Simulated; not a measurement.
# AlC5: a trial structure relaxed, part 4 of 4

Aim: relax a trial structure of AlC5 and see where it ends.

DFT PBE, scalar-relativistic, plane waves, PAW.

**7. Final relaxation**

The end of the coarse run is made exact in the group found at a tolerance of 0.06 Å and reduced to its primitive cell.

input.yaml

```yaml
crystal:
  lattice:
    - [0.0, 2.9832195923, 2.9832195923]
    - [2.9832195923, 0.0, 2.9832195923]
    - [2.9832195923, 2.9832195923, 0.0]
  atoms:
    - { symbol: Al, position: [0.0, 0.0, 0.0] }
    - { symbol: C, position: [0.25, 0.25, 0.25] }
    - { symbol: C, position: [0.5923727901, 0.5923727901, 0.2228816297] }
    - { symbol: C, position: [0.5923727901, 0.2228816297, 0.5923727901] }
    - { symbol: C, position: [0.2228816297, 0.5923727901, 0.5923727901] }
    - { symbol: C, position: [0.5923727901, 0.5923727901, 0.5923727901] }
basis:
  ecutwfc: 420
kpoints:
  mp_grid: { grid: [12, 12, 12] }
hamiltonian:
  xc: pbe
scf:
  occupations: { method: gaussian, width: 0.1 }
output:
  forces: true
  stress: true
  eigenvalues: true
relax:
  adjacent_minimum: "off"
  f_tol: 0.01
  max_steps: 80
  cell: { stress_tol: 0.05 }
```

Started as:

```sh
> dft run input.yaml --threads 1 --pin off --max-ram 2560MiB --backend cpu --events-out ev --progress --plain --runs-dir out
```

Standard output:

```text
Warning: RAYON_NUM_THREADS=1 ignored (pool sized by the plan → 1); use --threads N
Engine: dft, aarch64-unknown-linux-gnu
Pseudopotentials: kind: paw
Pseudopotential: Al, paw, valence charge 3, recommended cutoff 420 eV (normal), Al.paw
Pseudopotential: C, paw, valence charge 4, recommended cutoff 420 eV (normal), C.paw
Functional definition: PBE
  parameter kappa = 0.804
  parameter beta = 0.06672455060314922
  exchange = pbe_x(kappa = kappa, mu = beta*pi^2/3)
  correlation = pbe_c(beta = beta)
Crystal: 6 atoms, lattice volume = 53.099 Å³
Basis set: ecut = 420 eV, 1037 PW (Γ), exchange–correlation on 60×60×60 points (8 copies of the dense FFT grid, shifted against one another)
Bands: 18, of which v1, the nominal top of the filled ones, is band 12 counted from 1 (11 counted from 0)
Symmetry: 24 space group operations
Space group: F-43m (ITA 216), of the structure as read, at distance tolerance 3.8e-5 Å
k-points: 72 of 1728 (time reversal used)
Non-local potential: Al, projectors of the file, l = 0: 2, l = 1: 2, l = 2: 1
Non-local potential: C, projectors of the file, l = 0: 2, l = 1: 2, l = 2: 1
PAW form: soft (Blöchl's): semilocal exchange-correlation on the pseudo side does not see the compensation charge
PAW one-centre angular grid: Al, 110 points (default); XC on 64 Gauss nodes
PAW one-centre angular grid: C, 110 points (default); XC on 64 Gauss nodes
Initial density: superposition of atomic densities (neutral atoms: chi_scale 0, normalization atom), corrected by the library's trained network
Initial wavefunctions: pseudopotential atomic-orbital guess
Functional: x = pbe(κ = 0.804, μ = 0.2195149727645171), c = pbe(β = 0.06672455060314922)
SCF iter   1: F=—  HF=-1774.862920 eV  |F-HF|=—  |Δ(HF+E_count)|=         —  Δρ=3.19e-2  dr2=1.07e0  ethr=1.77e-3  ⟨swp⟩=6.0  Hψ=6856  notcnv=0
preconditioner: auto → Kerker (q_TF=auto, 2.373 Å⁻¹)  [metal: Δε(μ)=0.007 eV  Ē_g=10.598 eV  σ=0.100 eV  W_gap=0.04  n_scr=14 (ndim 8)  ℏωp=24.4 eV  f_vac=0.000  D(μ)=2.88/eV (n_scr^D=26)]
SCF iter   2: F=—  HF=-1774.750926 eV  |F-HF|=—  |Δ(HF+E_count)|=   1.12e-1  Δρ=1.66e-2  dr2=3.08e-1  ethr=1.77e-3  ⟨swp⟩=1.2  Hψ=1893  notcnv=0  defer=2
SCF iter   3: F=—  HF=-1774.706529 eV  |F-HF|=—  |Δ(HF+E_count)|=   4.44e-2  Δρ=2.46e-3  dr2=3.23e-3  ethr=1.34e-3  ⟨swp⟩=2.0  Hψ=1571  notcnv=0  defer=11
SCF iter   4: F=—  HF=-1774.705805 eV  |F-HF|=—  |Δ(HF+E_count)|=   7.24e-4  Δρ=7.98e-4  dr2=7.10e-4  ethr=1.40e-5  ⟨swp⟩=2.5  Hψ=2070  notcnv=0  defer=47
SCF iter   5: F=—  HF=-1774.705685 eV  |F-HF|=—  |Δ(HF+E_count)|=   1.20e-4  Δρ=3.36e-4  dr2=1.12e-4  ethr=3.09e-6  ⟨swp⟩=2.3  Hψ=1837  notcnv=0  defer=47
SCF iter   6: F=—  HF=-1774.705670 eV  |F-HF|=—  |Δ(HF+E_count)|=   1.56e-5  Δρ=6.58e-5  dr2=4.35e-6  ethr=4.89e-7  ⟨swp⟩=1.0  Hψ=1216  notcnv=0  defer=47
SCF iter   7: F=—  HF=-1774.705659 eV  |F-HF|=—  |Δ(HF+E_count)|=   1.02e-5  Δρ=5.30e-6  dr2=2.22e-8  ethr=4.35e-10  ⟨swp⟩=8.2  Hψ=6318  notcnv=0
SCF iter   8: F=-1774.705659 eV  HF=-1774.705659 eV  |F-HF|=1.83e-9  |Δ(HF+E_count)|=   3.66e-9  Δρ=1.83e-6  dr2=2.41e-9  ethr=9.63e-11  ⟨swp⟩=2.0  Hψ=4152  notcnv=0
SCF 1 converged in 8 iterations: F = -1774.705659 eV  dr2 = 2.41e-9
relax step   1: F+E_penalty+E_count = -1774.70565940 eV  Δ(F+E_penalty+E_count) = +0.000e0 eV  max|allowed force component| = 7.764e-2 eV/Å  Δτ_max = 0.0000 Å  P = -0.018 GPa  Ω = 53.099 Å³  (8 SCF iters, dr2 threshold 1.00e-7 eV, accepted)
Crystal: 6 atoms, lattice volume = 52.876 Å³
Initial density: handed on by an earlier stage of this run
Initial wavefunctions: those handed on with the density
iter 1 solved again at ethr=6.32e-7 eV; its pass at ethr=3.10e-3 eV (dr2=1.45e-4 eV) is discarded
SCF iter   1: F=—  HF=-1774.707098 eV  |F-HF|=—  |Δ(HF+E_count)|=         —  Δρ=4.71e-4  dr2=1.60e-4  ethr=6.32e-7  ⟨swp⟩=2.4  Hψ=7969  notcnv=0
preconditioner: auto → Kerker (q_TF=auto, 2.375 Å⁻¹)  [metal: Δε(μ)=0.020 eV  Ē_g=10.486 eV  σ=0.100 eV  W_gap=0.11  n_scr=14 (ndim 8)  ℏωp=24.5 eV  f_vac=0.000  D(μ)=2.27/eV (n_scr^D=14)]
SCF iter   2: F=—  HF=-1774.707065 eV  |F-HF|=—  |Δ(HF+E_count)|=   3.25e-5  Δρ=2.81e-4  dr2=5.87e-5  ethr=6.32e-7  ⟨swp⟩=1.0  Hψ=1296  notcnv=0
iter 3 did not close the SCF: its close was put off for the readings that it lacked (scf_convergence_deferred on its scf_iter line)
SCF iter   3: F=-1774.707053 eV  HF=-1774.707053 eV  |F-HF|=1.12e-7  |Δ(HF+E_count)|=   1.21e-5  Δρ=2.30e-5  dr2=3.00e-7  ethr=2.55e-7  ⟨swp⟩=2.1  Hψ=1998  notcnv=0
iter 4 did not close the SCF: its close was put off for the readings that it lacked (scf_convergence_deferred on its scf_iter line)
SCF iter   4: F=-1774.707053 eV  HF=-1774.707053 eV  |F-HF|=8.09e-9  |Δ(HF+E_count)|=  1.54e-10  Δρ=5.62e-6  dr2=1.78e-8  ethr=1.30e-9  ⟨swp⟩=2.7  Hψ=2207  notcnv=0
iter 5 did not close the SCF: its close was put off for the readings that it lacked (scf_convergence_deferred on its scf_iter line)
SCF iter   5: F=-1774.707053 eV  HF=-1774.707053 eV  |F-HF|=5.71e-10  |Δ(HF+E_count)|=   4.00e-9  Δρ=1.11e-6  dr2=1.09e-9  ethr=7.73e-11  ⟨swp⟩=2.1  Hψ=2096  notcnv=0
SCF iter   6: F=-1774.707053 eV  HF=-1774.707053 eV  |F-HF|=9.55e-12  |Δ(HF+E_count)|=  1.70e-10  Δρ=3.48e-7  dr2=5.47e-11  ethr=4.75e-12  ⟨swp⟩=1.0  Hψ=3594  notcnv=0
SCF 2 converged in 6 iterations: F = -1774.707053 eV  dr2 = 5.47e-11
relax step   2: F+E_penalty+E_count = -1774.70705330 eV  Δ(F+E_penalty+E_count) = -1.394e-3 eV  max|allowed force component| = 4.930e-2 eV/Å  Δτ_max = 0.0021 Å  P = +0.287 GPa  Ω = 52.876 Å³  energy of the carried Pulay correction = +6.509e-4 eV  (6 SCF iters, dr2 threshold 3.77e-7 eV, accepted)
Crystal: 6 atoms, lattice volume = 52.862 Å³
iter 1 solved again at ethr=1.83e-6 eV; its pass at ethr=3.10e-3 eV (dr2=4.21e-4 eV) is discarded
SCF iter   1: F=—  HF=-1774.707488 eV  |F-HF|=—  |Δ(HF+E_count)|=         —  Δρ=6.94e-4  dr2=4.52e-4  ethr=1.83e-6  ⟨swp⟩=1.0  Hψ=7166  notcnv=0
preconditioner: auto → Kerker (q_TF=auto, 2.375 Å⁻¹)  [metal: Δε(μ)=0.009 eV  Ē_g=10.474 eV  σ=0.100 eV  W_gap=0.05  n_scr=14 (ndim 8)  ℏωp=24.5 eV  f_vac=0.000  D(μ)=2.22/eV (n_scr^D=14)]
SCF iter   2: F=—  HF=-1774.707426 eV  |F-HF|=—  |Δ(HF+E_count)|=   6.19e-5  Δρ=4.00e-4  dr2=1.58e-4  ethr=1.83e-6  ⟨swp⟩=1.0  Hψ=1296  notcnv=0
SCF iter   3: F=—  HF=-1774.707376 eV  |F-HF|=—  |Δ(HF+E_count)|=   5.06e-5  Δρ=4.39e-5  dr2=1.17e-6  ethr=6.87e-7  ⟨swp⟩=2.1  Hψ=2108  notcnv=0
iter 4 did not close the SCF: its close was put off for the readings that it lacked (scf_convergence_deferred on its scf_iter line)
SCF iter   4: F=-1774.707376 eV  HF=-1774.707376 eV  |F-HF|=3.07e-8  |Δ(HF+E_count)|=   1.64e-7  Δρ=1.32e-5  dr2=7.69e-8  ethr=5.10e-9  ⟨swp⟩=2.4  Hψ=2060  notcnv=0
iter 5 did not close the SCF: its close was put off for the readings that it lacked (scf_convergence_deferred on its scf_iter line)
SCF iter   5: F=-1774.707376 eV  HF=-1774.707376 eV  |F-HF|=3.78e-10  |Δ(HF+E_count)|=   6.15e-9  Δρ=2.84e-6  dr2=3.48e-9  ethr=3.34e-10  ⟨swp⟩=1.7  Hψ=1615  notcnv=0
SCF iter   6: F=-1774.707376 eV  HF=-1774.707376 eV  |F-HF|=2.86e-11  |Δ(HF+E_count)|=  4.00e-10  Δρ=6.21e-7  dr2=2.24e-10  ethr=1.51e-11  ⟨swp⟩=1.3  Hψ=3585  notcnv=0
SCF 3 converged in 6 iterations: F = -1774.707376 eV  dr2 = 2.24e-10
relax step   3: F+E_penalty+E_count = -1774.70737564 eV  Δ(F+E_penalty+E_count) = -3.223e-4 eV  max|allowed force component| = 7.950e-3 eV/Å  Δτ_max = 0.0015 Å  P = +0.081 GPa  Ω = 52.862 Å³  energy of the carried Pulay correction = +6.902e-4 eV  (6 SCF iters, dr2 threshold 2.05e-7 eV, accepted)
Crystal: 6 atoms, lattice volume = 52.879 Å³
iter 1 solved again at ethr=7.87e-8 eV; its pass at ethr=3.10e-3 eV (dr2=1.81e-5 eV) is discarded
SCF iter   1: F=—  HF=-1774.707352 eV  |F-HF|=—  |Δ(HF+E_count)|=         —  Δρ=1.40e-4  dr2=1.92e-5  ethr=7.87e-8  ⟨swp⟩=1.0  Hψ=7196  notcnv=0
preconditioner: auto → Kerker (q_TF=auto, 2.375 Å⁻¹)  [metal: Δε(μ)=0.009 eV  Ē_g=10.473 eV  σ=0.100 eV  W_gap=0.05  n_scr=14 (ndim 8)  ℏωp=24.5 eV  f_vac=0.000  D(μ)=2.23/eV (n_scr^D=14)]
SCF iter   2: F=—  HF=-1774.707338 eV  |F-HF|=—  |Δ(HF+E_count)|=   1.37e-5  Δρ=8.04e-5  dr2=6.73e-6  ethr=7.87e-8  ⟨swp⟩=1.0  Hψ=1296  notcnv=0
SCF iter   3: F=—  HF=-1774.707336 eV  |F-HF|=—  |Δ(HF+E_count)|=   2.27e-6  Δρ=9.44e-6  dr2=5.62e-8  ethr=2.93e-8  ⟨swp⟩=2.4  Hψ=2137  notcnv=0
iter 4 did not close the SCF: its close was put off for the readings that it lacked (scf_convergence_deferred on its scf_iter line)
SCF iter   4: F=-1774.707336 eV  HF=-1774.707336 eV  |F-HF|=1.64e-9  |Δ(HF+E_count)|=   9.78e-9  Δρ=2.98e-6  dr2=3.63e-9  ethr=2.44e-10  ⟨swp⟩=2.2  Hψ=1951  notcnv=0
iter 5 did not close the SCF: its close was put off for the readings that it lacked (scf_convergence_deferred on its scf_iter line)
SCF iter   5: F=-1774.707336 eV  HF=-1774.707336 eV  |F-HF|=8.14e-11  |Δ(HF+E_count)|=  4.96e-10  Δρ=7.86e-7  dr2=2.54e-10  ethr=1.58e-11  ⟨swp⟩=1.8  Hψ=1720  notcnv=0
SCF iter   6: F=-1774.707336 eV  HF=-1774.707336 eV  |F-HF|=4.32e-12  |Δ(HF+E_count)|=  4.32e-12  Δρ=1.38e-7  dr2=1.13e-11  ethr=1.10e-12  ⟨swp⟩=1.0  Hψ=3669  notcnv=0
SCF 4 converged in 6 iterations: F = -1774.707336 eV  dr2 = 1.13e-11
relax step   4: F+E_penalty+E_count = -1774.70733564 eV  Δ(F+E_penalty+E_count) = +4.000e-5 eV  max|allowed force component| = 6.364e-5 eV/Å  Δτ_max = 0.0002 Å  P = +0.000 GPa  Ω = 52.879 Å³  energy of the carried Pulay correction = +6.406e-4 eV  (6 SCF iters, dr2 threshold 1.63e-8 eV, accepted)
Initial wavefunctions: pseudopotential atomic-orbital guess (no wavefunctions were taken with the density)
iter 1 solved again at ethr=8.22e-8 eV; its pass at ethr=3.10e-3 eV (dr2=1.89e-5 eV) is discarded
SCF iter   1: F=—  HF=-1774.706691 eV  |F-HF|=—  |Δ(HF+E_count)|=         —  Δρ=2.14e-5  dr2=3.81e-8  ethr=8.22e-8  ⟨swp⟩=3.4  Hψ=10150  notcnv=0
preconditioner: auto → Kerker (q_TF=auto, 2.375 Å⁻¹)  [metal: Δε(μ)=0.009 eV  Ē_g=10.474 eV  σ=0.100 eV  W_gap=0.05  n_scr=14 (ndim 8)  ℏωp=24.5 eV  f_vac=0.000  D(μ)=2.23/eV (n_scr^D=14)]
SCF iter   2: F=—  HF=-1774.706680 eV  |F-HF|=—  |Δ(HF+E_count)|=   1.15e-5  Δρ=1.16e-5  dr2=1.06e-8  ethr=1.66e-10  ⟨swp⟩=2.5  Hψ=2180  notcnv=0
SCF iter   3: F=—  HF=-1774.706680 eV  |F-HF|=—  |Δ(HF+E_count)|=   2.45e-8  Δρ=6.14e-7  dr2=6.26e-11  ethr=4.60e-11  ⟨swp⟩=2.0  Hψ=2065  notcnv=0
iter 4 did not close the SCF: its close was put off for the readings that it lacked (scf_convergence_deferred on its scf_iter line)
SCF iter   4: F=-1774.706680 eV  HF=-1774.706680 eV  |F-HF|=2.27e-12  |Δ(HF+E_count)|=  5.00e-11  Δρ=1.85e-7  dr2=6.91e-12  ethr=1.00e-12  ⟨swp⟩=1.1  Hψ=1373  notcnv=0
iter 5 did not close the SCF: its close was put off for the readings that it lacked (scf_convergence_deferred on its scf_iter line)
SCF iter   5: F=-1774.706680 eV  HF=-1774.706680 eV  |F-HF|=2.27e-13  |Δ(HF+E_count)|=  3.87e-12  Δρ=3.28e-8  dr2=5.26e-13  ethr=1.00e-12  ⟨swp⟩=1.0  Hψ=1296  notcnv=0
iter 6 did not close the SCF: its close was put off for the readings that it lacked (scf_convergence_deferred on its scf_iter line)
SCF iter   6: F=-1774.706680 eV  HF=-1774.706680 eV  |F-HF|=6.82e-13  |Δ(HF+E_count)|=  2.27e-13  Δρ=8.70e-9  dr2=6.07e-14  ethr=1.00e-12  ⟨swp⟩=1.0  Hψ=1296  notcnv=0
iter 7 did not close the SCF: its close was put off for the readings that it lacked (scf_convergence_deferred on its scf_iter line)
SCF iter   7: F=-1774.706680 eV  HF=-1774.706680 eV  |F-HF|=0.00e0  |Δ(HF+E_count)|=    0.00e0  Δρ=5.74e-9  dr2=1.77e-14  ethr=1.00e-12  ⟨swp⟩=1.0  Hψ=1296  notcnv=0
SCF iter   8: F=-1774.706680 eV  HF=-1774.706680 eV  |F-HF|=2.27e-13  |Δ(HF+E_count)|=    0.00e0  Δρ=5.01e-10  dr2=7.99e-17  ethr=1.00e-12  ⟨swp⟩=1.9  Hψ=3231  notcnv=0
SCF 5 converged in 8 iterations: F = -1774.706680 eV  dr2 = 7.99e-17
relax step   5: F+E_penalty+E_count = -1774.70667990 eV  Δ(F+E_penalty+E_count) = +6.557e-4 eV  max|allowed force component| = 2.991e-5 eV/Å  Δτ_max = 0.0000 Å  P = -0.016 GPa  Ω = 52.879 Å³  stress off target by 1.64e-2 GPa  SCF on the basis re-selected at this cell (its energy is not comparable with the rows above)  (8 SCF iters)
basis re-selected at this cell: Δ(F+E_penalty+E_count) = +6.557e-4 eV, ΔP = -0.017 GPa vs the last step (what re-selecting the basis moved, of the pressure what is left beyond the Pulay correction that the steps carried, after the strain that the cell walked since its last selection, with what the two solves' SCF thresholds leave and, on support functions, any second-order correction that the steps lacked; it is no measure of the basis error at this ecutwfc). This SCF's stress stands 1.64e-2 GPa from its target on what of the cell is left free (relax.cell.stress_tol is 5.00e-2 GPa) and its largest allowed force component is 2.99e-5 eV/Å (relax.f_tol is 1.00e-2 eV/Å): within both
SCF converged after 8 iterations
Free energy (F): -1774.706680 eV
Harris-Foulkes:  -1774.706680 eV  (|F-HF|=2.27e-13)
Internal energy: -1774.695518 eV  (E = F + TS)
E sigma→0 (E₀):  -1774.701099 eV
Entropy (-TS):   -0.011162 eV (-1.860 meV/atom)
Fermi energy:    8.943007 eV
--- Per-component energies (eV) ---
  E_band       = 43.151369
  E_kinetic    = 443.903257
  E_local      = -503.146276  (includes V_loc(G=0)·N_el)
  E_nonlocal   = 148.209566
  E_hartree    = 151.567250
  E_xc         = -274.913716
  E_vxc        = -320.106438  (∫ρ·V_xc dr)
  E_paw        = -956.831385  (= ΣΔE_a)
  E_vpaw       = -28.843259  (= ΣTr[D̂ρ^β])
  E_aug_tail   = 0.000019  (compensation charges beyond the density's cutoff)
  E_ewald      = -783.484233
  E_smearing   = -0.011162  (= −TS)
  E_closure    = -0.000000  (closes the sum)
  Σ components = -1774.706680   (vs F -1774.706680, Δ=0.00e0)
--- Forces (eV/Å), atoms counted from 1 ---
  atom   1  Al     0.00000000     0.00000000     0.00000000
  atom   2  C      0.00000000     0.00000000     0.00000000
  atom   3  C      0.00002991     0.00002991    -0.00002991
  atom   4  C      0.00002991    -0.00002991     0.00002991
  atom   5  C     -0.00002991     0.00002991     0.00002991
  atom   6  C     -0.00002991    -0.00002991    -0.00002991
  max |Σ_I F_I| component: 8.42e-16 eV/Å
--- Stress (GPa, compression-positive) ---
       -0.016424       0.000000       0.000000
        0.000000      -0.016424       0.000000
        0.000000       0.000000      -0.016424
  P = ⅓ Tr σ = -0.0164 GPa (-0.164 kbar)
--- Band table (eV; the first three rows and the last of 72) ---
  k-point 0: bands = ["-11.9304", "-2.4104", "-0.1635", "-0.1635", "-0.1635", "3.2844", "4.6837", "4.6837", "4.6837", "6.0394", "6.0394", "9.1225", "9.1225", "9.1225", "11.7546", "15.0279", "15.0279", "15.0279"]
  k-point 1: bands = ["-11.9098", "-2.5680", "-0.1928", "-0.1928", "-0.0589", "3.0014", "4.7649", "4.7649", "5.1653", "5.9296", "5.9296", "8.9393", "9.3041", "9.3041", "11.8416", "15.0125", "15.0125", "15.0430"]
  k-point 2: bands = ["-11.8527", "-2.9298", "-0.2687", "-0.2687", "0.0743", "2.7670", "4.8756", "4.8756", "5.8292", "5.8292", "6.0067", "8.5982", "9.6894", "9.6894", "11.7674", "14.9323", "14.9323", "15.3430"]
  k-point 71: bands = ["-11.4964", "-3.6050", "-2.1858", "-1.7559", "2.3661", "3.2593", "3.6658", "4.3321", "6.8801", "8.2688", "8.5738", "8.6198", "10.0269", "10.5000", "12.0881", "13.1804", "14.7172", "15.4358"]
--- Relaxed structure (4 steps of the walk, 4 accepted, 1 SCFs on fresh bases) ---
  F+E_penalty+E_count = -1774.70667990 eV   max|allowed force component| = 2.991e-5 eV/Å   (the final SCF, on the basis selected at the relaxed cell)
  cell:  # Å, volume = 52.8793 Å³
    - [-6.308707498228852e-33, 2.9791001601978424, 2.9791001601978424]
    - [2.9791001601978424, -2.9202850963532846e-33, 2.9791001601978424]
    - [2.9791001601978424, 2.9791001601978424, -1.044551266743596e-33]
  atoms:
    - { symbol: Al, position: [1.5143065779274546e-21, 1.0600146045494915e-20, -1.1357299334457947e-20] }
    - { symbol: C, position: [0.25, 0.25, 0.25] }
    - { symbol: C, position: [0.5927420083713113, 0.5927420083713113, 0.2217739748860662] }
    - { symbol: C, position: [0.5927420083713113, 0.2217739748860662, 0.5927420083713113] }
    - { symbol: C, position: [0.2217739748860662, 0.5927420083713113, 0.5927420083713113] }
    - { symbol: C, position: [0.5927420083713113, 0.5927420083713113, 0.5927420083713113] }
```

It took 39 s on 1 thread of Arm Neoverse V1, shared host; peak memory 0.37 GiB.

The steps of the relaxation:

```csv
step,energy from step 1 (eV/cell),largest force component (eV/Å),pressure (GPa),volume (Å³)
1,0.0000,0.0776,-0.02,53.10
2,-0.0014,0.0493,0.29,52.88
3,-0.0017,0.0080,0.08,52.86
4,-0.0017,0.0001,0.00,52.88
5,-0.0010,0.0000,-0.02,52.88
```

Step 1 is the start. Step 5 repeats the geometry before it on a plane-wave basis chosen anew for that cell, so its energy need not be comparable with the rows above.

Lengths and angles in the start's conventional setting:

|  | before | after | change |
| --- | --- | --- | --- |
| a (Å) | 5.966 | 5.958 | -0.1 % |
| b (Å) | 5.966 | 5.958 | -0.1 % |
| c (Å) | 5.966 | 5.958 | -0.1 % |
| volume (Å³/atom) | 8.85 | 8.81 | -0.4 % |
| shortest distance (Å) | 1.559 | 1.563 | +0.3 % |
| space group (0.01 Å) | F-43m | F-43m | same |

Forces and stress were held to the start's 24 operations: a distortion of lower symmetry was not tested.

**8. Outcome**

What follows sums up all 4 parts. Changes of volume or cell count from the first structure of part 1.

```
                              quantity                                                                      value
symmetry at the end (tolerance 0.05 Å)                                                space group F-43m (No. 216)
                     conventional cell  a = 5.958 Å, b = 5.958 Å, c = 5.958 Å, α = 90.00°, β = 90.00°, γ = 90.00°
                                volume                                                               8.81 Å³/atom
              energy over the elements                                                              +2.92 eV/atom
                       gap on the mesh                                                               none (metal)
```

**Reading.** The space group F-43m (No. 216) is kept, and the volume per atom shrinks by 29.3 % from the first guess. The formation energy is positive, so the separate elements lie lower. No finished test with a distortion of lower symmetry is shown, so the end may be a saddle point. Other magnetic orders were not searched.
